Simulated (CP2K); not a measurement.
Si under changes of volume

One of the cells (14.668 Å³/atom); the others are scaled copies at fixed shape and fractional positions:

```
CELL_PARAMETERS angstrom
2.62054 0.00000 0.00000
-1.31027 2.26946 0.00000
0.00000 0.00000 2.46635
ATOMIC_POSITIONS crystal
Si 0.00000 0.00000 0.00000
```

This isn't the form of Si at room conditions, which is diamond.

- Program: CP2K 2026.2
- Functional: PBE
- Potentials or basis: POTENTIAL_UZH Si GTH-PBE-q4; TZVP-MOLOPT-PBE-GTH basis
- Density cutoff: 6123 eV
- k mesh: 12 × 12 × 11
- Occupations: fermi-dirac, width 0.05 eV
- Spin: no spin polarisation

| volume (Å³/atom) | energy over the lowest point (meV/atom) | pressure (GPa) |
| --- | --- | --- |
| 13.788 | 37.63 | 10.9 |
| 14.081 | 20.57 | 7.8 |
| 14.375 | 8.97 | 5.0 |
| 14.668 | ? | ? |
| 14.961 | 0.00 | 0.1 |
| 15.255 | 1.66 | -1.9 |
| 15.548 | 6.84 | -3.7 |

**Question.** What does the run at 14.668 Å³/atom give?

**Answer.** Energy over the lowest point 2.28 meV/atom; pressure 2.4 GPa.

Worked out: A Birch-Murnaghan fit of order 3 (a polynomial in V^(-2/3)) to the other rows has its minimum at 14.98 Å³/atom with B0 = V·E''(V) = 109 GPa and B' = 4.6 at fixed shape and positions, which overstates the stiffness. It gives 2.29 meV/atom at 14.668 Å³/atom, against the run's 2.28, and -dE/dV = 2.4 GPa, against 2.4.

Energies are extrapolated to zero smearing.

Caveats: the basis of atomic orbitals isn't converged, which shifts pressures, moduli and gaps.

Run times: 7 timed runs behind this (PBE single point) needed 69 s to 1.7 min of wall time each (median 74 s), on one thread of AMD EPYC 7R43 (Zen 3). Launch command: `OMP_NUM_THREADS=1 cp2k.psmp -i si_eos.inp -o si_eos.out`. The hosts were shared with other jobs, which can slow a run.
